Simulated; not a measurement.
# Au hopping on C (001), part 4 of 4

This session takes C and sets out to prepare the clean (001) slab, then find where adsorbed Au comes to rest and the barriers for its hops.

DFT PBE+D3(BJ), scalar-relativistic, plane waves, PAW. Earlier steps stand in the parts before.

## Step 7: Au near a bridge (C-C) site

File input.yaml:

```yaml
crystal:
  lattice:
    - [4.9312517591, 0.0, 0.0]
    - [-2.4656258796, 4.2683435428, 0.0]
    - [0.0, 0.0, 25.7842703309]
  atoms:
    - { symbol: C, position: [0.3333498312, 0.1666996624, 0.3296583495] }
    - { symbol: C, position: [0.3333498312, 0.6666996624, 0.3296583495] }
    - { symbol: C, position: [0.8333498312, 0.1666996624, 0.3296583495] }
    - { symbol: C, position: [0.8333498312, 0.6666996624, 0.3296583495] }
    - { symbol: C, position: [0.6666501688, 0.3333003376, 0.3296583495] }
    - { symbol: C, position: [0.6666501688, 0.8333003376, 0.3296583495] }
    - { symbol: C, position: [0.1666501688, 0.3333003376, 0.3296583495] }
    - { symbol: C, position: [0.1666501688, 0.8333003376, 0.3296583495] }
    - { symbol: C, position: [0.5833498312, 0.1666996624, 0.4612166648] }
    - { symbol: C, position: [0.5833498312, 0.6666996624, 0.4612166648] }
    - { symbol: C, position: [0.0833498312, 0.1666996624, 0.4612166648] }
    - { symbol: C, position: [0.0833498312, 0.6666996624, 0.4612166648] }
    - { symbol: C, position: [0.9166501688, 0.3333003376, 0.4612166648] }
    - { symbol: C, position: [0.9166501688, 0.8333003376, 0.4612166648] }
    - { symbol: C, position: [0.4166501688, 0.3333003376, 0.4612166648] }
    - { symbol: C, position: [0.4166501688, 0.8333003376, 0.4612166648] }
    - { symbol: C, position: [0.8333498312, 0.1666996624, 0.59277498] }
    - { symbol: C, position: [0.8333498312, 0.6666996624, 0.59277498] }
    - { symbol: C, position: [0.3333498312, 0.1666996624, 0.59277498] }
    - { symbol: C, position: [0.3333498312, 0.6666996624, 0.59277498] }
    - { symbol: C, position: [0.1666501688, 0.3333003376, 0.59277498] }
    - { symbol: C, position: [0.1666501688, 0.8333003376, 0.59277498] }
    - { symbol: C, position: [0.6666501688, 0.3333003376, 0.59277498] }
    - { symbol: C, position: [0.6666501688, 0.8333003376, 0.59277498] }
    - { symbol: Au, position: [0.2662672472, 0.2581999023, 0.6711173172], spin: 1.0 }
basis:
  ecutwfc: 420
kpoints:
  mp_grid: { grid: [6, 6, 1] }
hamiltonian:
  xc: pbe
  dispersion: d3bj
scf:
  occupations: { method: gaussian, width: 0.05 }
output:
  forces: true
  eigenvalues: true
  populations: true
  write_density: true
  write_potential: true
  elf: true
  volumetric_format: npy
magnetization:
  spin_polarized: true
relax:
  adjacent_minimum: "off"
  f_tol: 0.02
  max_steps: 70
  constraints: [{ sites: [0, 1, 2, 3, 4, 5, 6, 7] }]
efield:
  axis: 3
  dipole_correction: true
  ramp_width: 0.04
```

Started as:

```bash
$ dft run input.yaml --threads 4 --pin off --max-ram 10240MiB --backend cpu --events-out ev --progress --plain --runs-dir out
```

Standard output:

```text
Warning: RAYON_NUM_THREADS=4 ignored (pool sized by the plan → 4); use --threads N
Engine: dft, x86_64-unknown-linux-gnu
Pseudopotentials: kind: paw
Pseudopotential: C, paw, valence charge 4, recommended cutoff 420 eV (normal), C.paw
Pseudopotential: Au, paw, valence charge 19, recommended cutoff 420 eV (normal), Au.paw
Functional definition: PBE
  parameter kappa = 0.804
  parameter beta = 0.06672455060314922
  exchange = pbe_x(kappa = kappa, mu = beta*pi^2/3)
  correlation = pbe_c(beta = beta)
Crystal: 25 atoms, lattice volume = 542.714 Å³
Basis set: ecut = 420 eV, 10629 PW (Γ), exchange–correlation on 72×72×360 points (8 copies of the dense FFT grid, shifted against one another)
Bands: 83, of which v1, the nominal top of the filled ones, is band 58 counted from 1 (57 counted from 0)
Symmetry: 1 space group operations
k-points: 20 of 36 (time reversal used)
Non-local potential: C, projectors of the file, l = 0: 2, l = 1: 2, l = 2: 1
Non-local potential: Au, projectors of the file, l = 0: 3, l = 1: 2, l = 2: 2, l = 3: 1
PAW form: soft (Blöchl's): semilocal exchange-correlation on the pseudo side does not see the compensation charge
PAW one-centre angular grid: C, 110 points (default); XC on 64 Gauss nodes
PAW one-centre angular grid: Au, 590 points (default); XC on 64 Gauss nodes
Starting moments: Σ|m| = 1 μB on 1 of 25 sites
Initial wavefunctions: pseudopotential atomic-orbital guess
Functional: x = pbe(κ = 0.804, μ = 0.2195149727645171), c = pbe(β = 0.06672455060314922)
SCF iter   1: F=—  HF=-19188.068792 eV  |F-HF|=—  |Δ(HF+E_count)|=         —  Δρ=4.94e-2 (↑4.94e-2 ↓4.52e-2)  dr2=1.21e2  dr2_m=1.97e-1  M=0.455 μB ∫|m|=0.689 μB  β_m=0.30  ethr=3.10e-3  p=-0.000 e·Å  D=-7.96e-7 V/Å  ΔV_dip=0.00 eV  dr2_dipole=2.87e1  V_vac-E_F(+/−)=6.85/6.85 eV  ⟨swp⟩=8.7  Hψ=16689  notcnv=0  defer=341
efield: sawtooth ramp at fractional position 0.9804 (placed from the atoms, in the widest stretch of the axis that holds none; the zero of the levels goes with the place), width 0.0400; the density the first Hamiltonian is built on has a dipole p = -0.000 e·Å; the dipole correction subtracts the counter field D = -7.96e-7 V/Å, which shifts the + side's vacuum level by +0.00 eV against the − side's; the planar-averaged density in the ramp window peaks in size at 3.0e-6 e/Å³
preconditioner: auto → LDOS  [metal: Δε(μ)=0.012 eV  Ē_g=15.245 eV  σ=0.050 eV  W_gap=0.13  n_scr=94 (ndim 8)  ℏωp=16.5 eV  f_vac=0.541  D(μ)=8.52/eV (n_scr^D=54)]
spin=Collinear: LDOS preconditioning applied to the charge; magnetization (m = ρ↑ − ρ↓) channel mixes plain (no charge-response kernel on spin).
SCF iter   2: F=—  HF=-19178.373230 eV  |F-HF|=—  |Δ(HF+E_count)|=    9.70e0  Δρ=3.26e-2 (↑3.26e-2 ↓2.73e-2)  dr2=4.76e1  dr2_m=2.74e-1  M=0.103 μB ∫|m|=0.258 μB  β_m=0.30  ethr=3.10e-3  p=-0.023 e·Å  D=-7.76e-3 V/Å  ΔV_dip=0.20 eV  dr2_dipole=1.25e1  V_vac-E_F(+/−)=5.67/5.47 eV  ⟨swp⟩=3.0  Hψ=6372  notcnv=0  defer=725  κ⁻¹=1.0e0(r=1)
SCF iter   3: F=—  HF=-19172.624211 eV  |F-HF|=—  |Δ(HF+E_count)|=    5.75e0  Δρ=1.69e-2 (↑1.69e-2 ↓9.25e-3)  dr2=5.87e0  dr2_m=1.64e-1  M=0.250 μB ∫|m|=0.268 μB  β_m=0.30  ethr=3.10e-3  p=-0.045 e·Å  D=-1.50e-2 V/Å  ΔV_dip=0.39 eV  dr2_dipole=6.54e-1  V_vac-E_F(+/−)=3.75/3.36 eV  ⟨swp⟩=3.6  Hψ=6730  notcnv=0  defer=711  κ⁻¹=2.8e-2(r=2)
SCF iter   4: F=—  HF=-19172.162573 eV  |F-HF|=—  |Δ(HF+E_count)|=   4.62e-1  Δρ=1.25e-2 (↑1.25e-2 ↓7.94e-3)  dr2=2.98e0  dr2_m=1.00e-1  M=0.203 μB ∫|m|=0.227 μB  β_m=0.30  ethr=3.10e-3  p=-0.034 e·Å  D=-1.13e-2 V/Å  ΔV_dip=0.29 eV  dr2_dipole=3.33e-1  V_vac-E_F(+/−)=3.79/3.50 eV  ⟨swp⟩=2.2  Hψ=4162  notcnv=0  defer=721  κ⁻¹=2.1e-3(r=3)
SCF iter   5: F=—  HF=-19171.741619 eV  |F-HF|=—  |Δ(HF+E_count)|=   4.21e-1  Δρ=6.39e-3 (↑6.39e-3 ↓6.32e-3)  dr2=8.33e-1  dr2_m=5.80e-2  M=0.144 μB ∫|m|=0.158 μB  β_m=0.30  ethr=2.60e-3  p=0.077 e·Å  D=2.58e-2 V/Å  ΔV_dip=-0.66 eV  dr2_dipole=2.83e-1  V_vac-E_F(+/−)=3.98/4.65 eV  ⟨swp⟩=3.3  Hψ=4668  notcnv=0  defer=733  κ⁻¹=1.9e-3(r=4)
SCF iter   6: F=—  HF=-19171.614278 eV  |F-HF|=—  |Δ(HF+E_count)|=   1.27e-1  Δρ=4.20e-3 (↑2.87e-3 ↓4.20e-3)  dr2=2.50e-1  dr2_m=2.89e-2  M=0.190 μB ∫|m|=0.194 μB  β_m=0.30  ethr=7.25e-4  p=0.025 e·Å  D=8.30e-3 V/Å  ΔV_dip=-0.21 eV  dr2_dipole=1.04e-1  V_vac-E_F(+/−)=4.29/4.51 eV  ⟨swp⟩=3.1  Hψ=4798  notcnv=0  defer=730  κ⁻¹=1.4e-3(r=5)
SCF iter   7: F=—  HF=-19171.628994 eV  |F-HF|=—  |Δ(HF+E_count)|=   1.47e-2  Δρ=2.60e-3 (↑1.64e-3 ↓2.60e-3)  dr2=2.50e-1  dr2_m=1.43e-2  M=0.226 μB ∫|m|=0.230 μB  β_m=0.30  ethr=2.18e-4  p=-0.058 e·Å  D=-1.94e-2 V/Å  ΔV_dip=0.50 eV  dr2_dipole=9.82e-2  V_vac-E_F(+/−)=4.49/3.99 eV  ⟨swp⟩=2.8  Hψ=4359  notcnv=0  defer=730  κ⁻¹=1.1e-4(r=6)
SCF iter   8: F=—  HF=-19171.622566 eV  |F-HF|=—  |Δ(HF+E_count)|=   6.43e-3  Δρ=1.59e-3 (↑1.59e-3 ↓1.32e-3)  dr2=1.60e-1  dr2_m=7.55e-3  M=0.228 μB ∫|m|=0.232 μB  β_m=0.30  ethr=2.17e-4  p=-0.007 e·Å  D=-2.47e-3 V/Å  ΔV_dip=0.06 eV  dr2_dipole=1.04e-1  V_vac-E_F(+/−)=4.47/4.41 eV  ⟨swp⟩=2.5  Hψ=4489  notcnv=0  defer=738  κ⁻¹=9.0e-5(r=7)
SCF iter   9: F=—  HF=-19171.626422 eV  |F-HF|=—  |Δ(HF+E_count)|=   3.86e-3  Δρ=1.26e-3 (↑1.26e-3 ↓9.20e-4)  dr2=1.49e-1  dr2_m=3.92e-3  M=0.245 μB ∫|m|=0.248 μB  β_m=1.20  ethr=1.39e-4  p=-0.009 e·Å  D=-2.86e-3 V/Å  ΔV_dip=0.07 eV  dr2_dipole=1.04e-1  V_vac-E_F(+/−)=4.52/4.44 eV  ⟨swp⟩=1.1  Hψ=2778  notcnv=0  defer=736
Mixer restart at iter 9: flushing history
spin-set hold released at iteration 9 (site moments contracting): the magnetisation degrees of freedom join the quasi-Newton model from the next iteration; the mixer history was flushed
SCF iter  10: F=—  HF=-19171.625359 eV  |F-HF|=—  |Δ(HF+E_count)|=   1.06e-3  Δρ=6.77e-4 (↑6.77e-4 ↓4.39e-4)  dr2=6.67e-2  dr2_m=6.76e-4  M=0.331 μB ∫|m|=0.336 μB  β_m=0.34  ethr=1.30e-4  p=-0.021 e·Å  D=-6.94e-3 V/Å  ΔV_dip=0.18 eV  dr2_dipole=4.57e-2  V_vac-E_F(+/−)=4.56/4.38 eV  ⟨swp⟩=1.8  Hψ=2670  notcnv=0  defer=735
density mixer auto → msr1: a metal under ldos (density of states about μ 0.28 of a free-electron gas's, 94 screened modes)
SCF iter  11: F=—  HF=-19171.625115 eV  |F-HF|=—  |Δ(HF+E_count)|=   2.44e-4  Δρ=9.11e-4 (↑9.11e-4 ↓7.05e-4)  dr2=1.93e-2  dr2_m=2.99e-3  M=0.383 μB ∫|m|=0.394 μB  β_m=0.67  ethr=5.80e-5  p=-0.038 e·Å  D=-1.26e-2 V/Å  ΔV_dip=0.32 eV  dr2_dipole=1.16e-2  V_vac-E_F(+/−)=4.64/4.31 eV  ⟨swp⟩=2.0  Hψ=2759  notcnv=0  defer=736
SCF iter  12: F=—  HF=-19171.627425 eV  |F-HF|=—  |Δ(HF+E_count)|=   2.31e-3  Δρ=2.33e-4 (↑2.33e-4 ↓2.03e-4)  dr2=7.82e-3  dr2_m=8.82e-5  M=0.393 μB ∫|m|=0.412 μB  β_m=0.60  ethr=1.68e-5  p=-0.065 e·Å  D=-2.18e-2 V/Å  ΔV_dip=0.56 eV  dr2_dipole=4.95e-3  V_vac-E_F(+/−)=4.84/4.28 eV  ⟨swp⟩=2.1  Hψ=3113  notcnv=0  defer=736
SCF iter  13: F=—  HF=-19171.626390 eV  |F-HF|=—  |Δ(HF+E_count)|=   1.03e-3  Δρ=1.98e-4 (↑1.25e-4 ↓1.98e-4)  dr2=1.50e-3  dr2_m=9.86e-5  M=0.391 μB ∫|m|=0.413 μB  β_m=0.80  ethr=6.80e-6  p=-0.074 e·Å  D=-2.47e-2 V/Å  ΔV_dip=0.64 eV  dr2_dipole=7.40e-4  V_vac-E_F(+/−)=4.89/4.25 eV  ⟨swp⟩=1.2  Hψ=3206  notcnv=0  defer=737
SCF iter  14: F=—  HF=-19171.626623 eV  |F-HF|=—  |Δ(HF+E_count)|=   2.33e-4  Δρ=1.16e-4 (↑1.16e-4 ↓8.69e-5)  dr2=3.05e-4  dr2_m=3.67e-5  M=0.383 μB ∫|m|=0.403 μB  β_m=0.75  ethr=1.31e-6  p=-0.079 e·Å  D=-2.62e-2 V/Å  ΔV_dip=0.68 eV  dr2_dipole=5.92e-5  V_vac-E_F(+/−)=4.93/4.25 eV  ⟨swp⟩=2.3  Hψ=4470  notcnv=0  defer=726
SCF iter  15: F=—  HF=-19171.626706 eV  |F-HF|=—  |Δ(HF+E_count)|=   8.38e-5  Δρ=4.47e-5 (↑4.47e-5 ↓3.00e-5)  dr2=1.39e-4  dr2_m=3.20e-6  M=0.382 μB ∫|m|=0.401 μB  β_m=0.68  ethr=2.65e-7  p=-0.078 e·Å  D=-2.61e-2 V/Å  ΔV_dip=0.67 eV  dr2_dipole=8.34e-5  V_vac-E_F(+/−)=4.91/4.24 eV  ⟨swp⟩=2.1  Hψ=4269  notcnv=0  defer=726
SCF iter  16: F=—  HF=-19171.626699 eV  |F-HF|=—  |Δ(HF+E_count)|=   7.05e-6  Δρ=1.61e-5 (↑1.61e-5 ↓1.30e-5)  dr2=2.59e-5  dr2_m=3.66e-7  M=0.383 μB ∫|m|=0.401 μB  β_m=0.69  ethr=1.21e-7  p=-0.077 e·Å  D=-2.56e-2 V/Å  ΔV_dip=0.66 eV  dr2_dipole=1.09e-5  V_vac-E_F(+/−)=4.90/4.24 eV  ⟨swp⟩=2.1  Hψ=3766  notcnv=0  defer=726
SCF iter  17: F=—  HF=-19171.626698 eV  |F-HF|=—  |Δ(HF+E_count)|=   1.50e-6  Δρ=5.80e-6 (↑5.73e-6 ↓5.80e-6)  dr2=1.88e-6  dr2_m=6.10e-8  M=0.383 μB ∫|m|=0.402 μB  β_m=0.68  ethr=8.70e-9  p=-0.077 e·Å  D=-2.55e-2 V/Å  ΔV_dip=0.66 eV  dr2_dipole=4.67e-7  V_vac-E_F(+/−)=4.90/4.24 eV  ⟨swp⟩=42.1  Hψ=46301  notcnv=0
iter 18 did not close the SCF: its close was put off until two iterations running show no level that it waits for move by more than its bar (scf_convergence_deferred on its scf_iter line)
SCF iter  18: F=-19171.626698 eV  HF=-19171.626698 eV  |F-HF|=1.64e-8  |Δ(HF+E_count)|=   6.22e-8  Δρ=2.39e-6 (↑2.39e-6 ↓1.91e-6)  dr2=1.18e-7  dr2_m=8.32e-9  M=0.384 μB ∫|m|=0.402 μB  β_m=0.67  ethr=1.64e-9  p=-0.077 e·Å  D=-2.55e-2 V/Å  ΔV_dip=0.66 eV  dr2_dipole=3.36e-9  V_vac-E_F(+/−)=4.90/4.24 eV  ⟨swp⟩=13.5  Hψ=23738  notcnv=0
SCF iter  19: F=-19171.626698 eV  HF=-19171.626698 eV  |F-HF|=1.20e-8  |Δ(HF+E_count)|=   6.79e-8  Δρ=8.30e-7 (↑5.66e-7 ↓8.30e-7)  dr2=1.03e-8  dr2_m=1.01e-9  M=0.384 μB ∫|m|=0.402 μB  ethr=1.02e-10  p=-0.077 e·Å  D=-2.56e-2 V/Å  ΔV_dip=0.66 eV  dr2_dipole=2.19e-10  V_vac-E_F(+/−)=4.90/4.24 eV  ⟨swp⟩=12.8  Hψ=23955  notcnv=0
SCF 1 converged in 19 iterations: F = -19171.626698 eV  dr2 = 1.03e-8
relax step   1: F+E_penalty+E_count = -19171.62669795 eV  Δ(F+E_penalty+E_count) = +0.000e0 eV  max|allowed force component| = 3.343e0 eV/Å  Δτ_max = 0.0000 Å  (19 SCF iters, dr2 threshold 1.00e-5 eV, accepted)
[... 23 lines left out ...]
relax step   2: F+E_penalty+E_count = -19172.09781106 eV  Δ(F+E_penalty+E_count) = -4.711e-1 eV  max|allowed force component| = 1.155e0 eV/Å  Δτ_max = 0.1920 Å  (10 SCF iters, dr2 threshold 1.00e-4 eV, accepted)
[... 18 lines left out ...]
relax step   3: F+E_penalty+E_count = -19172.17257406 eV  Δ(F+E_penalty+E_count) = -7.476e-2 eV  max|allowed force component| = 4.740e-1 eV/Å  Δτ_max = 0.1585 Å  (10 SCF iters, dr2 threshold 8.34e-5 eV, accepted)
[... 30 lines left out ...]
relax step   4: F+E_penalty+E_count = -19172.21096713 eV  Δ(F+E_penalty+E_count) = -3.839e-2 eV  max|allowed force component| = 4.360e-1 eV/Å  Δτ_max = 0.1502 Å  (17 SCF iters, dr2 threshold 2.68e-5 eV, accepted)
iter 1 solved again at ethr=5.58e-4 eV; its pass at ethr=3.10e-3 eV (dr2=6.42e-1 eV) is discarded
SCF iter   1: F=—  HF=-19172.372144 eV  |F-HF|=—  |Δ(HF+E_count)|=         —  Δρ=6.42e-3 (↑6.13e-3 ↓6.42e-3)  dr2=6.38e-1  dr2_m=5.55e-2  M=0.000 μB ∫|m|=0.061 μB  β_m=0.30  ethr=5.58e-4  p=-0.126 e·Å  D=-4.19e-2 V/Å  ΔV_dip=1.08 eV  dr2_dipole=7.76e-2  V_vac-E_F(+/−)=5.49/4.41 eV  ⟨swp⟩=1.3  Hψ=12009  notcnv=0  defer=700
efield: sawtooth ramp at fractional position 0.9804 (handed on by an earlier solve), width 0.0400; the density the first Hamiltonian is built on has a dipole p = -0.126 e·Å; the dipole correction subtracts the counter field D = -4.19e-2 V/Å, which shifts the + side's vacuum level by +1.08 eV against the − side's; the planar-averaged density in the ramp window peaks in size at 3.5e-6 e/Å³
preconditioner: auto → Resta (q_TF=auto, 2.107 Å⁻¹)  ε∞=2.4  [insulator: Δε(μ)=0.083 eV  Ē_g=13.943 eV  σ=0.050 eV  W_gap=0.63  n_scr=94 (ndim 8)  ℏωp=16.5 eV  f_vac=0.532  D(μ)=2.40/eV (n_scr^D=6)  ε∞_Penn≈2.4  vacuum switching on, ρ_ref=1.4e-2 e/Å³]
spin=Collinear: Resta preconditioning applied to the charge; magnetization (m = ρ↑ − ρ↓) channel mixes plain (no charge-response kernel on spin).
SCF iter   2: F=—  HF=-19172.330061 eV  |F-HF|=—  |Δ(HF+E_count)|=   4.21e-2  Δρ=4.28e-3 (↑4.28e-3 ↓4.19e-3)  dr2=9.39e-1  dr2_m=2.90e-2  M=0.000 μB ∫|m|=0.046 μB  β_m=0.29  ethr=5.55e-4  p=-0.221 e·Å  D=-7.38e-2 V/Å  ΔV_dip=1.90 eV  dr2_dipole=5.15e-1  V_vac-E_F(+/−)=5.75/3.85 eV  ⟨swp⟩=2.2  Hψ=4113  notcnv=0  defer=700
preconditioner: auto → LDOS  [metal: Δε(μ)=0.037 eV  Ē_g=13.972 eV  σ=0.050 eV  W_gap=0.39  n_scr=94 (ndim 8)  ℏωp=16.5 eV  f_vac=0.532  D(μ)=4.33/eV (n_scr^D=8)]
spin=Collinear: LDOS preconditioning applied to the charge; magnetization (m = ρ↑ − ρ↓) channel mixes plain (no charge-response kernel on spin).
density mixer auto → msr1: a metal under ldos (density of states about μ 0.30 of a free-electron gas's, 94 screened modes)
SCF iter   3: F=—  HF=-19172.253502 eV  |F-HF|=—  |Δ(HF+E_count)|=   7.66e-2  Δρ=3.14e-3 (↑3.11e-3 ↓3.14e-3)  dr2=8.46e-2  dr2_m=1.98e-2  M=0.001 μB ∫|m|=0.042 μB  β_m=0.37  ethr=5.55e-4  p=-0.149 e·Å  D=-4.98e-2 V/Å  ΔV_dip=1.29 eV  dr2_dipole=5.14e-3  V_vac-E_F(+/−)=5.64/4.36 eV  ⟨swp⟩=1.9  Hψ=4317  notcnv=0  defer=699
SCF iter   4: F=—  HF=-19172.248779 eV  |F-HF|=—  |Δ(HF+E_count)|=   4.72e-3  Δρ=1.50e-3 (↑1.50e-3 ↓1.50e-3)  dr2=2.68e-2  dr2_m=5.72e-3  M=0.003 μB ∫|m|=0.027 μB  β_m=0.53  ethr=7.36e-5  p=-0.161 e·Å  D=-5.36e-2 V/Å  ΔV_dip=1.38 eV  dr2_dipole=3.59e-3  V_vac-E_F(+/−)=5.65/4.27 eV  ⟨swp⟩=2.1  Hψ=4095  notcnv=0  defer=721
SCF iter   5: F=—  HF=-19172.251359 eV  |F-HF|=—  |Δ(HF+E_count)|=   2.58e-3  Δρ=5.91e-4 (↑5.91e-4 ↓5.74e-4)  dr2=1.68e-2  dr2_m=8.18e-4  M=0.003 μB ∫|m|=0.015 μB  β_m=0.46  ethr=2.33e-5  p=-0.152 e·Å  D=-5.07e-2 V/Å  ΔV_dip=1.31 eV  dr2_dipole=4.78e-4  V_vac-E_F(+/−)=5.62/4.31 eV  ⟨swp⟩=2.0  Hψ=3632  notcnv=0  defer=723
SCF iter   6: F=—  HF=-19172.249620 eV  |F-HF|=—  |Δ(HF+E_count)|=   1.74e-3  Δρ=1.44e-4 (↑1.42e-4 ↓1.44e-4)  dr2=1.34e-3  dr2_m=4.66e-5  M=0.003 μB ∫|m|=0.009 μB  β_m=0.52  ethr=1.46e-5  p=-0.153 e·Å  D=-5.11e-2 V/Å  ΔV_dip=1.32 eV  dr2_dipole=1.35e-4  V_vac-E_F(+/−)=5.60/4.28 eV  ⟨swp⟩=1.8  Hψ=2953  notcnv=0  defer=717
SCF iter   7: F=—  HF=-19172.249573 eV  |F-HF|=—  |Δ(HF+E_count)|=   4.64e-5  Δρ=5.66e-5 (↑4.91e-5 ↓5.66e-5)  dr2=6.16e-5  dr2_m=5.96e-6  M=0.003 μB ∫|m|=0.005 μB  β_m=0.59  ethr=1.16e-6  p=-0.153 e·Å  D=-5.12e-2 V/Å  ΔV_dip=1.32 eV  dr2_dipole=1.10e-5  V_vac-E_F(+/−)=5.59/4.27 eV  ⟨swp⟩=2.3  Hψ=4784  notcnv=0  defer=698
iter 8 did not close the SCF: its close was put off for a magnetic moment that had not settled (scf_convergence_deferred on its scf_iter line)
SCF iter   8: F=-19172.249582 eV  HF=-19172.249594 eV  |F-HF|=1.20e-5  |Δ(HF+E_count)|=   2.07e-5  Δρ=2.43e-5 (↑2.37e-5 ↓2.43e-5)  dr2=1.88e-5  dr2_m=9.29e-7  M=0.002 μB ∫|m|=0.003 μB  β_m=0.52  ethr=2.78e-8  p=-0.153 e·Å  D=-5.09e-2 V/Å  ΔV_dip=1.31 eV  dr2_dipole=1.57e-6  V_vac-E_F(+/−)=5.58/4.27 eV  ⟨swp⟩=24.6  Hψ=37816  notcnv=0
```

Wall time 18 min (4 threads of Intel Xeon at 2.50GHz (Skylake/Cascade Lake), shared host).

It was stopped at the time limit.

## Step 8: Summary of results

The summary covers parts 1 to 4.

| quantity | value |
| --- | --- |
| clean slab: work function | 4.27 eV |
